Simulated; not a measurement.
# Ti: from a guess to a relaxed structure, part 4 of 4

Where does this trial cell of Ti go when cell and atoms are let free?

DFT PBE, scalar-relativistic, plane waves, PAW. The steps go on from the part before.

### Step 5. Relaxation on the finer mesh

The end of the coarse run is made exact in the group found at a tolerance of 0.06 Å and reduced to its primitive cell.

input.yaml

```yaml
crystal:
  lattice:
    - [0.0, 7.1855091626, 7.1855091626]
    - [7.1855091626, 0.0, 7.1855091626]
    - [7.1855091626, 7.1855091626, 0.0]
  atoms:
    - { symbol: Ti, position: [0.3139166125, 0.5620277958, 0.5620277958], spin: 0.82 }
    - { symbol: Ti, position: [0.6879722042, 0.6879722042, 0.6879722042], spin: 0.82 }
    - { symbol: Ti, position: [0.6879722042, 0.6879722042, 0.9360833875], spin: 0.82 }
    - { symbol: Ti, position: [0.6879722042, 0.9360833875, 0.6879722042], spin: 0.82 }
    - { symbol: Ti, position: [0.5620277958, 0.3139166125, 0.5620277958], spin: 0.82 }
    - { symbol: Ti, position: [0.5620277958, 0.5620277958, 0.5620277958], spin: 0.82 }
    - { symbol: Ti, position: [0.5620277958, 0.5620277958, 0.3139166125], spin: 0.82 }
    - { symbol: Ti, position: [0.9360833875, 0.6879722042, 0.6879722042], spin: 0.82 }
basis:
  ecutwfc: 420
kpoints:
  mp_grid: { grid: [6, 6, 6] }
hamiltonian:
  xc: pbe
scf:
  occupations: { method: gaussian, width: 0.1 }
output:
  forces: true
  stress: true
  eigenvalues: true
  populations: true
  write_density: true
  write_potential: true
  elf: true
  volumetric_format: npy
magnetization:
  spin_polarized: true
relax:
  adjacent_minimum: "off"
  f_tol: 0.01
  max_steps: 80
  cell: { stress_tol: 0.05 }
```

Command:

```console
$ dft run input.yaml --threads 1 --pin off --max-ram 2560MiB --backend cpu --events-out ev --progress --plain --runs-dir out
```

Log:

```text
Warning: RAYON_NUM_THREADS=1 ignored (pool sized by the plan → 1); use --threads N
Engine: dft, x86_64-unknown-linux-gnu
Pseudopotentials: kind: paw
Pseudopotential: Ti, paw, valence charge 12, recommended cutoff 420 eV (normal), Ti.paw
Functional definition: PBE
  parameter kappa = 0.804
  parameter beta = 0.06672455060314922
  exchange = pbe_x(kappa = kappa, mu = beta*pi^2/3)
  correlation = pbe_c(beta = beta)
Crystal: 8 atoms, lattice volume = 741.998 Å³
Basis set: ecut = 420 eV, 14361 PW (Γ), exchange–correlation on 144×144×144 points (8 copies of the dense FFT grid, shifted against one another)
Bands: 62, of which v1, the nominal top of the filled ones, is band 48 counted from 1 (47 counted from 0)
Symmetry: 48 space group operations
Space group: Fd-3m (ITA 227), of the structure as read, at distance tolerance 9.1e-5 Å
Magnetic group: BNS 227.128 (UNI 1630), of the structure as read, at distance tolerance 9.1e-5 Å
k-points: 16 of 216
Non-local potential: Ti, projectors of the file, l = 0: 3, l = 1: 2, l = 2: 3, l = 3: 1
PAW form: soft (Blöchl's): semilocal exchange-correlation on the pseudo side does not see the compensation charge
PAW one-centre angular grid: Ti, 590 points (default); XC on 64 Gauss nodes
Initial density: superposition of atomic densities (chi_scale 0.1, normalization cell)
Starting moments: Σ|m| = 6.56 μB on 8 of 8 sites
Initial wavefunctions: pseudopotential atomic-orbital guess
Functional: x = pbe(κ = 0.804, μ = 0.2195149727645171), c = pbe(β = 0.06672455060314922)
SCF iter   1: F=—  HF=-19978.257377 eV  |F-HF|=—  |Δ(HF+E_count)|=         —  Δρ=2.29e-2 (↑2.29e-2 ↓1.89e-2)  dr2=4.30e1  dr2_m=4.65e-1  M=7.675 μB ∫|m|=7.815 μB  β_m=0.30  ethr=3.10e-3  ⟨swp⟩=7.2  Hψ=8405  notcnv=0
Mixer restart at iter 1: flushing history
preconditioner: auto → none  [metal: Δε(μ)=0.026 eV  Ē_g=2.410 eV  σ=0.100 eV  W_gap=0.14  n_scr=88 (ndim 8)  ℏωp=7.7 eV  f_vac=0.502  D(μ)=16.36/eV (n_scr^D=112)  sad-step TF]
SCF iter   2: F=—  HF=-19979.188332 eV  |F-HF|=—  |Δ(HF+E_count)|=   9.31e-1  Δρ=1.63e-2 (↑1.63e-2 ↓1.40e-2)  dr2=2.30e1  dr2_m=2.80e-1  M=7.951 μB ∫|m|=8.128 μB  β_m=0.65  ethr=3.10e-3  ⟨swp⟩=4.9  Hψ=3596  notcnv=0  defer=105
SCF iter   3: F=—  HF=-19976.640799 eV  |F-HF|=—  |Δ(HF+E_count)|=    2.55e0  Δρ=3.58e-3 (↑3.47e-3 ↓3.58e-3)  dr2=6.18e-1  dr2_m=7.02e-3  M=8.803 μB ∫|m|=9.150 μB  β_m=0.63  ethr=3.10e-3  ⟨swp⟩=6.3  Hψ=6046  notcnv=0  defer=95
SCF iter   4: F=—  HF=-19976.503160 eV  |F-HF|=—  |Δ(HF+E_count)|=   1.38e-1  Δρ=3.43e-3 (↑3.43e-3 ↓1.97e-3)  dr2=2.30e-1  dr2_m=7.16e-3  M=8.865 μB ∫|m|=9.227 μB  β_m=0.52  ethr=6.44e-4  ⟨swp⟩=6.3  Hψ=5215  notcnv=0  defer=129
SCF iter   5: F=—  HF=-19976.520891 eV  |F-HF|=—  |Δ(HF+E_count)|=         —  Δρ=9.82e-4 (↑9.82e-4 ↓5.95e-4)  dr2=6.12e-3  dr2_m=3.24e-3  M=8.824 μB ∫|m|=9.234 μB  β_m=0.52  ethr=2.39e-4  ⟨swp⟩=4.1  Hψ=4388  notcnv=0  defer=132
Mixer restart at iter 5: flushing history
SCF iter   6: F=—  HF=-19976.532088 eV  |F-HF|=—  |Δ(HF+E_count)|=   1.12e-2  Δρ=5.08e-4 (↑5.08e-4 ↓4.94e-4)  dr2=9.22e-4  dr2_m=1.51e-3  M=8.867 μB ∫|m|=9.325 μB  β_m=0.60  ethr=6.38e-6  ⟨swp⟩=3.2  Hψ=3956  notcnv=0  defer=132
SCF iter   7: F=—  HF=-19976.537286 eV  |F-HF|=—  |Δ(HF+E_count)|=   5.20e-3  Δρ=4.30e-4 (↑4.30e-4 ↓3.13e-4)  dr2=1.17e-3  dr2_m=7.69e-4  M=8.900 μB ∫|m|=9.396 μB  β_m=0.73  ethr=9.61e-7  ⟨swp⟩=3.1  Hψ=3839  notcnv=0  defer=132
SCF iter   8: F=—  HF=-19976.541935 eV  |F-HF|=—  |Δ(HF+E_count)|=   4.65e-3  Δρ=2.20e-4 (↑2.20e-4 ↓1.46e-4)  dr2=1.21e-3  dr2_m=1.66e-4  M=8.908 μB ∫|m|=9.481 μB  β_m=0.62  ethr=9.61e-7  ⟨swp⟩=3.1  Hψ=3846  notcnv=0  defer=132
SCF iter   9: F=—  HF=-19976.542362 eV  |F-HF|=—  |Δ(HF+E_count)|=   4.27e-4  Δρ=1.21e-4 (↑9.18e-5 ↓1.21e-4)  dr2=7.20e-5  dr2_m=6.89e-5  M=8.917 μB ∫|m|=9.515 μB  β_m=0.74  ethr=9.61e-7  ⟨swp⟩=2.7  Hψ=2968  notcnv=0  defer=132
SCF iter  10: F=—  HF=-19976.542863 eV  |F-HF|=—  |Δ(HF+E_count)|=   5.01e-4  Δρ=6.70e-5 (↑6.03e-5 ↓6.70e-5)  dr2=2.47e-5  dr2_m=2.53e-5  M=8.891 μB ∫|m|=9.532 μB  β_m=0.87  ethr=7.50e-8  ⟨swp⟩=3.6  Hψ=3946  notcnv=0  defer=132
SCF iter  11: F=—  HF=-19976.542990 eV  |F-HF|=—  |Δ(HF+E_count)|=   1.26e-4  Δρ=3.39e-5 (↑3.39e-5 ↓3.22e-5)  dr2=4.33e-6  dr2_m=5.76e-6  M=8.865 μB ∫|m|=9.533 μB  β_m=0.94  ethr=2.58e-8  ⟨swp⟩=3.1  Hψ=3800  notcnv=0  defer=132
SCF iter  12: F=—  HF=-19976.543008 eV  |F-HF|=—  |Δ(HF+E_count)|=   1.80e-5  Δρ=1.13e-5 (↑1.13e-5 ↓7.77e-6)  dr2=4.55e-7  dr2_m=4.69e-7  M=8.847 μB ∫|m|=9.529 μB  β_m=0.92  ethr=4.51e-9  ⟨swp⟩=4.0  Hψ=4243  notcnv=0  defer=132
SCF iter  13: F=—  HF=-19976.543008 eV  |F-HF|=—  |Δ(HF+E_count)|=   4.99e-7  Δρ=2.74e-6 (↑2.02e-6 ↓2.74e-6)  dr2=7.09e-8  dr2_m=2.37e-8  M=8.844 μB ∫|m|=9.527 μB  β_m=0.96  ethr=4.74e-10  ⟨swp⟩=3.1  Hψ=4433  notcnv=0  defer=132
iter 14 did not close the SCF: its close was put off until two iterations running show no level that it waits for move by more than its bar (scf_convergence_deferred on its scf_iter line)
SCF iter  14: F=-19976.543008 eV  HF=-19976.543008 eV  |F-HF|=1.56e-8  |Δ(HF+E_count)|=   1.48e-7  Δρ=1.28e-6 (↑1.28e-6 ↓1.04e-6)  dr2=7.14e-9  dr2_m=6.05e-9  M=8.844 μB ∫|m|=9.526 μB  β_m=0.98  ethr=7.38e-11  ⟨swp⟩=24.9  Hψ=18108  notcnv=0
iter 15 did not close the SCF: its close was put off until two iterations running show no level that it waits for move by more than its bar (scf_convergence_deferred on its scf_iter line)
SCF iter  15: F=-19976.543008 eV  HF=-19976.543008 eV  |F-HF|=1.54e-9  |Δ(HF+E_count)|=   3.51e-8  Δρ=3.43e-7 (↑3.43e-7 ↓2.69e-7)  dr2=3.99e-10  dr2_m=4.96e-10  M=8.844 μB ∫|m|=9.526 μB  β_m=0.99  ethr=7.44e-12  ⟨swp⟩=7.2  Hψ=11357  notcnv=0
SCF iter  16: F=-19976.543008 eV  HF=-19976.543008 eV  |F-HF|=5.82e-11  |Δ(HF+E_count)|=   3.32e-9  Δρ=1.05e-7 (↑1.05e-7 ↓6.80e-8)  dr2=1.44e-10  dr2_m=2.78e-11  M=8.844 μB ∫|m|=9.526 μB  ethr=1.00e-12  ⟨swp⟩=6.6  Hψ=10592  notcnv=0
SCF 1 converged in 16 iterations: F = -19976.543008 eV  dr2 = 1.44e-10
relax step   1: F+E_penalty+E_count = -19976.54300834 eV  Δ(F+E_penalty+E_count) = +0.000e0 eV  max|allowed force component| = 2.325e-1 eV/Å  Δτ_max = 0.0000 Å  P = -0.132 GPa  Ω = 741.998 Å³  (16 SCF iters, dr2 threshold 1.00e-7 eV, accepted)
[... 17 lines left out ...]
relax step   2: F+E_penalty+E_count = -19976.59469629 eV  Δ(F+E_penalty+E_count) = -5.169e-2 eV  max|allowed force component| = 8.119e-3 eV/Å  Δτ_max = 0.0349 Å  P = +0.040 GPa  Ω = 766.734 Å³  energy of the carried Pulay correction = -5.768e-4 eV  (9 SCF iters, dr2 threshold 8.00e-7 eV, accepted)
[... 15 lines left out ...]
relax step   3: F+E_penalty+E_count = -19976.59619230 eV  Δ(F+E_penalty+E_count) = -1.496e-3 eV  max|allowed force component| = 1.109e-2 eV/Å  Δτ_max = 0.0060 Å  P = +0.032 GPa  Ω = 774.733 Å³  energy of the carried Pulay correction = -7.593e-4 eV  (10 SCF iters, accepted)
[... 15 lines left out ...]
relax step   4: F+E_penalty+E_count = -19976.59645985 eV  Δ(F+E_penalty+E_count) = -2.676e-4 eV  max|allowed force component| = 2.168e-4 eV/Å  Δτ_max = 0.0013 Å  P = +0.003 GPa  Ω = 778.912 Å³  energy of the carried Pulay correction = -8.539e-4 eV  (10 SCF iters, accepted)
[... 18 lines left out ...]
relax step   5: F+E_penalty+E_count = -19976.59722771 eV  Δ(F+E_penalty+E_count) = -7.679e-4 eV  max|allowed force component| = 5.327e-5 eV/Å  Δτ_max = 0.0000 Å  P = +0.003 GPa  Ω = 778.912 Å³  stress off target by 2.94e-3 GPa  SCF on the basis re-selected at this cell (its energy is not comparable with the rows above)  (13 SCF iters)
basis re-selected at this cell: Δ(F+E_penalty+E_count) = -7.679e-4 eV, ΔP = -0.001 GPa vs the last step (what re-selecting the basis moved, of the pressure what is left beyond the Pulay correction that the steps carried, after the strain that the cell walked since its last selection, with what the two solves' SCF thresholds leave and, on support functions, any second-order correction that the steps lacked; it is no measure of the basis error at this ecutwfc). This SCF's stress stands 2.94e-3 GPa from its target on what of the cell is left free (relax.cell.stress_tol is 5.00e-2 GPa) and its largest allowed force component is 5.33e-5 eV/Å (relax.f_tol is 1.00e-2 eV/Å): within both
WARN: The output density's exchange-correlation potential varies sharply where the density is thin. Do not read a vacuum level from v_tot or v_xc, or from such a field of the output density. On a cell that repeats whose density bears no net charge and no dipole along the vacuum's axis use v_es (v_loc + v_h of the components); under efield.dipole_correction with no amplitude use v_es + v_field, which holds any external_charges[].barrier, or the levels of the report's work_function block, which leave it out; under a non-zero efield.amplitude the vacuum is tilted and has no level; on a cell that repeats and bears such a dipole with no correction it is tilted too, and efield.dipole_correction with no amplitude gives each side of its ramp a level where efield: is served; in a cell that repeats whose density bears a net charge (total_charge, or a fill off its count) it is curved and has none; of a slab under crystal.periodic whose density bears no net charge use v_es, which has a level on each side, short of where the two are joined; of another it falls or rises all the way out and has none; of a slab beside external_charges read slab_vacuum_level instead, which it has where they leave it neutral. The grid or the basis barely resolves most such structure, and the values can differ between equally converged runs; as a rule a tighter scf.convergence.dr2_threshold does not remove it. Where the density itself ripples (under the LDA too) a higher basis.ecutwfc lessens it. The files hold the spikes' plane waves up to the density's cutoff. Files: v_tot_of_output_density and the like, and their columns of v_z.tsv (output.write_potential); v_xc_of_output_density and the like, and their columns of v_comp_z.tsv (output.write_potential_components). Measured: with its Gaussian average of σ = 0.25 Å subtracted twice, the exchange-correlation potential is over 0.1 eV at 5654 of the grid points where the equally averaged density (valence and model cores) is under 1e-3 e/Å³, and 1.42 eV at the most among them, at an averaged density of 2.0e-5 e/Å³. The input density's (outcome.potential() and, of a run that writes arrays, v_tot and v_xc) is over 0.1 eV, so measured, at 5654 points of its own thin density, 1.43 eV at the most. See output.write_potential in the manual, Limitations
SCF converged after 13 iterations
Magnetization: 8.3372 μB (52.1686 up, 43.8314 down)
Absolute magnetization: 9.2960 μB (∫|ρ↑−ρ↓|, with the PAW one-centre terms)
Spin contamination: 0.4552 ħ² per cell (⟨S²⟩ above its minimum at these occupations)
Per-site moments (μB) at R_I (Å): [(0.7331011756332383, 1.0281242867271954), (0.733101175633238, 1.0281242867271954), (0.7331011756332374, 1.0281242867271954), (0.7331011756332361, 1.0281242867271954), (0.7331011756332368, 1.0281242867271954), (0.7331011756332367, 1.0281242867271954), (0.7331011756332385, 1.0281242867271954), (0.7331011756332372, 1.0281242867271954)]
Free energy (F): -19976.597228 eV
Harris-Foulkes:  -19976.597228 eV  (|F-HF|=1.46e-11)
Internal energy: -19976.552825 eV  (E = F + TS)
E sigma→0 (E₀):  -19976.575026 eV
Entropy (-TS):   -0.044403 eV (-5.550 meV/atom)
Fermi energy:    -0.279413 eV
--- Per-component energies (eV) ---
  E_band       = -2530.164709
  E_kinetic    = 2188.011085
  E_local      = -21673.193405  (includes V_loc(G=0)·N_el)
  E_nonlocal   = 96.978993
  E_hartree    = 9603.146367
  E_xc         = -763.911461
  E_vxc        = -953.643983  (∫ρ·V_xc dr)
  E_paw        = -8397.873930  (= ΣΔE_a)
  E_vpaw       = -1394.610769  (= ΣTr[D̂ρ^β])
  E_aug_tail   = 0.001012  (compensation charges beyond the density's cutoff)
  E_ewald      = -1029.711484
  E_smearing   = -0.044403  (= −TS)
  E_closure    = -0.000000  (closes the sum)
  Σ components = -19976.597228   (vs F -19976.597228, Δ=0.00e0)
--- Forces (eV/Å), atoms counted from 1 ---
  atom   1  Ti     0.00005327    -0.00005327    -0.00005327
  atom   2  Ti    -0.00005327    -0.00005327    -0.00005327
  atom   3  Ti     0.00005327     0.00005327    -0.00005327
  atom   4  Ti     0.00005327    -0.00005327     0.00005327
  atom   5  Ti    -0.00005327     0.00005327    -0.00005327
  atom   6  Ti     0.00005327     0.00005327     0.00005327
  atom   7  Ti    -0.00005327    -0.00005327     0.00005327
  atom   8  Ti    -0.00005327     0.00005327     0.00005327
  max |Σ_I F_I| component: 7.66e-18 eV/Å
--- Stress (GPa, compression-positive) ---
        0.002936      -0.000000      -0.000000
       -0.000000       0.002936      -0.000000
       -0.000000      -0.000000       0.002936
  P = ⅓ Tr σ = 0.0029 GPa (0.029 kbar)
--- Band table (eV; the first three rows and the last of 32) ---
  k-point 0 ↑: bands = ["-57.2034", "-57.1989", "-56.9806", "-56.9806", "-56.9806", "-56.9759", "-56.9759", "-56.9759", "-33.9516", "-33.8995", "-33.6858", "-33.6858", "-33.6858", "-33.6827", "-33.6827", "-33.6827", "-33.5946", "-33.5946", "-33.5895", "-33.5895", "-33.2218", "-33.2218", "-33.2218", "-33.2163", "-33.2163", "-33.2163", "-32.9166", "-32.9166", "-32.9166", "-32.8668", "-32.8668", "-32.8668", "-3.4857", "-2.1813", "-1.8807", "-1.7224", "-1.7224", "-1.7224", "-1.5232", "-1.3294", "-1.3294", "-1.3294", "-0.7957", "-0.7957", "-0.7957", "-0.7643", "-0.7643", "-0.7054", "-0.7054", "-0.5072", "-0.5072", "-0.5072", "0.0542", "0.0542", "0.0542", "0.2171", "0.2171", "0.2171", "0.3406", "0.3406", "0.7864", "0.7864"]
[... 3 lines left out ...]
--- Relaxed structure (4 steps of the walk, 4 accepted, 1 SCFs on fresh bases) ---
  F+E_penalty+E_count = -19976.59722771 eV   max|allowed force component| = 5.327e-5 eV/Å   (the final SCF, on the basis selected at the relaxed cell)
  cell:  # Å, volume = 778.9124 Å³
    - [2.1655330791736098e-34, 7.302746253520314, 7.302746253520314]
    - [7.302746253520314, -6.369214693049311e-35, 7.302746253520314]
    - [7.302746253520314, 7.302746253520314, -3.566760423026913e-34]
  atoms:
    - { symbol: Ti, position: [0.31899868903379847, 0.5603337703220673, 0.5603337703220673] }
    - { symbol: Ti, position: [0.6896662296779329, 0.6896662296779329, 0.6896662296779329] }
    - { symbol: Ti, position: [0.6896662296779329, 0.6896662296779329, 0.9310013109662018] }
    - { symbol: Ti, position: [0.6896662296779329, 0.9310013109662018, 0.6896662296779329] }
    - { symbol: Ti, position: [0.5603337703220673, 0.31899868903379847, 0.5603337703220673] }
    - { symbol: Ti, position: [0.5603337703220673, 0.5603337703220673, 0.5603337703220673] }
    - { symbol: Ti, position: [0.5603337703220673, 0.5603337703220673, 0.31899868903379847] }
    - { symbol: Ti, position: [0.9310013109662018, 0.6896662296779329, 0.6896662296779329] }
--- Löwdin populations: 8 sites ---
  site symbol       q [e]    m [muB]
     0     Ti     11.9322     1.0256
     1     Ti     11.9322     1.0256
     2     Ti     11.9322     1.0256
     3     Ti     11.9322     1.0256
     4     Ti     11.9322     1.0256
     5     Ti     11.9322     1.0256
     6     Ti     11.9322     1.0256
     7     Ti     11.9322     1.0256
  spilling = 0.005646 (of n_electrons = 96.000000)
```

It took 11 min on 1 thread of Intel Xeon Platinum 8488C (Sapphire Rapids), shared host; peak memory 1.8 GiB.

Step by step:

| step | energy from step 1 (eV/cell) | largest force component (eV/Å) | pressure (GPa) | volume (Å³) |
| --- | --- | --- | --- | --- |
| 1 | 0.0000 | 0.2325 | -0.13 | 742.00 |
| 2 | -0.0517 | 0.0081 | 0.04 | 766.73 |
| 3 | -0.0532 | 0.0111 | 0.03 | 774.73 |
| 4 | -0.0535 | 0.0002 | 0.00 | 778.91 |
| 5 | -0.0542 | 0.0001 | 0.00 | 778.91 |

Step 1 is the start. Step 5 repeats the geometry before it on a plane-wave basis chosen anew for that cell, so its energy need not be comparable with the rows above.

Lengths and angles in the start's conventional setting:

|  | before | after | change |
| --- | --- | --- | --- |
| a (Å) | 14.371 | 14.605 | +1.6 % |
| b (Å) | 14.371 | 14.605 | +1.6 % |
| c (Å) | 14.371 | 14.605 | +1.6 % |
| volume (Å³/atom) | 92.75 | 97.36 | +5.0 % |
| shortest distance (Å) | 2.521 | 2.492 | -1.1 % |
| space group (0.01 Å) | Fd-3m | Fd-3m | same |

The run keeps the 48 symmetry operations of the start, so it could not have lowered the symmetry.

Site by site:

| atom | moment in the atom's sphere (μB) | Löwdin electrons |
| --- | --- | --- |
| Ti1 | 0.73 | 11.93 |
| Ti2 | 0.73 | 11.93 |
| Ti3 | 0.73 | 11.93 |
| Ti4 | 0.73 | 11.93 |
| Ti5 | 0.73 | 11.93 |
| Ti6 | 0.73 | 11.93 |
| Ti7 | 0.73 | 11.93 |
| Ti8 | 0.73 | 11.93 |

The Löwdin counts miss 0.54 of the 96 electrons, which the atomic orbitals do not span, so they are no charges.

The maps below are laid out on this run's own conventional cell (a, b, c = 14.605, 14.605, 14.605 Å).

Density in a lattice plane of the grid's cell (edges 14.61 and 14.61 Å, at 0.060 of the third edge), which holds Ti.

Ten even steps from '0' (0.00 e/Å³) to '9' (8.12 e/Å³):
```
000000000099000000000000
000000000033000000000000
000000000000000000000000
000000000000000000000000
000000000000000000000000
000000000000000000000000
000000000000000000000000
033000000000000000000000
099000000000000000000000
000000000000000000000000
000000000000000000000099
000000000000000000000033
000000000000000000000000
000000000000000000000000
000000000000000000000000
000000000000000000000000
000000000000000000000000
000000000000033000000000
000000000000099000000000
000000000000000000000000
```
Columns run along the first of these edges and rows up along the second, over one cell in 24 and 20 even steps from the bottom left corner. Atoms in the plane (fractional): Ti at (0.44, 0.94), Ti at (0.94, 0.44), Ti at (0.06, 0.56), Ti at (0.56, 0.06).

ELF in the same plane.

Values, 12 rows by 12 columns:
```
0.00 0.00 0.01 0.13 0.23 0.58 0.24 0.72 0.23 0.02 0.00 0.00
0.00 0.01 0.10 0.16 0.50 0.23 0.23 0.23 0.03 0.01 0.00 0.00
0.06 0.13 0.16 0.47 0.16 0.13 0.06 0.02 0.01 0.01 0.01 0.02
0.23 0.23 0.50 0.16 0.10 0.01 0.00 0.00 0.00 0.01 0.03 0.23
0.24 0.58 0.23 0.13 0.01 0.00 0.00 0.00 0.00 0.02 0.23 0.72
0.23 0.24 0.23 0.06 0.00 0.00 0.00 0.00 0.00 0.06 0.23 0.24
0.24 0.72 0.23 0.02 0.00 0.00 0.00 0.00 0.01 0.13 0.23 0.58
0.23 0.23 0.03 0.01 0.00 0.00 0.00 0.01 0.10 0.16 0.50 0.23
0.06 0.02 0.01 0.01 0.01 0.02 0.06 0.13 0.16 0.47 0.16 0.13
0.00 0.00 0.00 0.01 0.03 0.23 0.23 0.23 0.50 0.16 0.10 0.01
0.00 0.00 0.00 0.02 0.23 0.72 0.24 0.58 0.23 0.13 0.01 0.00
0.00 0.00 0.00 0.06 0.23 0.24 0.23 0.24 0.23 0.06 0.00 0.00
```
Columns run along the first of these edges and rows up along the second, over one cell in 12 and 12 even steps from the bottom left corner. Atoms in the plane (fractional): Ti at (0.44, 0.94), Ti at (0.94, 0.44), Ti at (0.06, 0.56), Ti at (0.56, 0.06).

Both are smooth fields of the valence electrons: close to the nuclei they are not physical.

Spin density (up less down) in a lattice plane of the grid's cell (edges 14.61 and 14.61 Å, at 0.060 of the third edge), which holds Ti.

Ten even steps from '0' (-0.01 e/Å³) to '9' (0.42 e/Å³):
```
000000000099000000000000
000000000034100000000000
000000000000000000000000
000000000000000000000000
000000000000000000000000
000000000000000000000000
000000000000000000000000
143000000000000000000000
099000000000000000000000
211100000000000000000111
000000000000000000000099
100000000000000000000034
000000000000000000000000
000000000000000000000000
000000000000000000000000
000000000000000000000000
000000000000000000000000
000000000000143000000000
000000000000099000000000
000000000111211100000000
```
Columns run along the first of these edges and rows up along the second, over one cell in 24 and 20 even steps from the bottom left corner. Atoms in the plane (fractional): Ti at (0.44, 0.94), Ti at (0.94, 0.44), Ti at (0.06, 0.56), Ti at (0.56, 0.06).

Outside the cores ELF peaks at 0.80 between the atoms, 1.9 Å from Ti.

### Step 6. Summary of results

The summary covers parts 1 to 4. Changes of volume or cell count from the first structure of part 1.

| quantity | value |
| --- | --- |
| symmetry at the end (tolerance 0.05 Å) | space group Fd-3m (No. 227) |
| conventional cell | a = 14.605 Å, b = 14.605 Å, c = 14.605 Å, α = 90.00°, β = 90.00°, γ = 90.00° |
| volume | 97.36 Å³/atom |
| energy over the standard state | +2.59 eV/atom |
| gap on the mesh | none (metal) |
| total moment | 8.34 μB/cell |

What this shows: The space group Fd-3m (No. 227) is kept, and the volume per atom shrinks by 35.5 % from the first guess. It lies above the element's standard state, so it is metastable at best. No finished test with a distortion of lower symmetry is shown, so the end may be a saddle point. Other magnetic orders were not searched.
